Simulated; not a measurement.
# Ba: other elements on the same sites

Computed with an electronic-structure code (DFT PBE, scalar-relativistic, plane waves, PAW, unless a step's input says otherwise).

### Step 1. The structure to begin with

Symmetry: I4/mmm, No. 139, tetragonal system. The conventional cell has a = 5.028 Å, b = 5.028 Å, c = 5.001 Å, α = 90.00°, β = 90.00°, γ = 90.00°. Ba (site symmetry 4/mmm) is surrounded by 8 Ba at 4.34 to 4.35 Å.

Coordinates:

```
Ba
1.0
     3.55328   -2.50048    0.00000
     3.55328    2.50048    0.00000
     0.00000    0.00000    7.11354
Ba
2
Cartesian
  3.5533 -1.2494 1.7784
  3.5533 1.2494 5.3352
```

It goes back to a database entry, which need not be the stable form.

It is the result of an earlier relaxation at this level (volume 63.20 Å³/atom; gap on the mesh: none (metal)).

### Step 2. The substitution Ba → Ni

Ni starts from the relaxed positions of Ba, with all lengths scaled by 0.683 from the atoms' radii. Atoms that may carry a moment start with parallel spins.

### Step 3. Probe: one point on a coarse mesh (Ni)

Input file input.yaml:

```yaml
crystal:
  lattice:
    - [2.4266648882, -1.7076673299, 0.0]
    - [2.4266648882, 1.7076673299, 0.0]
    - [0.0, 0.0, 4.8580961]
  atoms:
    - { symbol: Ni, position: [0.749824002, 0.250175998, 0.25], spin: 2.0 }
    - { symbol: Ni, position: [0.250175998, 0.749824002, 0.75], spin: 2.0 }
basis:
  ecutwfc: 420
kpoints:
  mp_grid: { grid: [6, 6, 4] }
hamiltonian:
  xc: pbe
scf:
  occupations: { method: gaussian, width: 0.1 }
  lower_state_search: "off"
output:
  forces: true
  stress: true
  eigenvalues: true
  populations: true
magnetization:
  spin_polarized: true
```

What time and memory should one allow on 1 thread of an x86-64 CPU, shared host?

About 5.8 s, with a peak of 0.37 GiB.
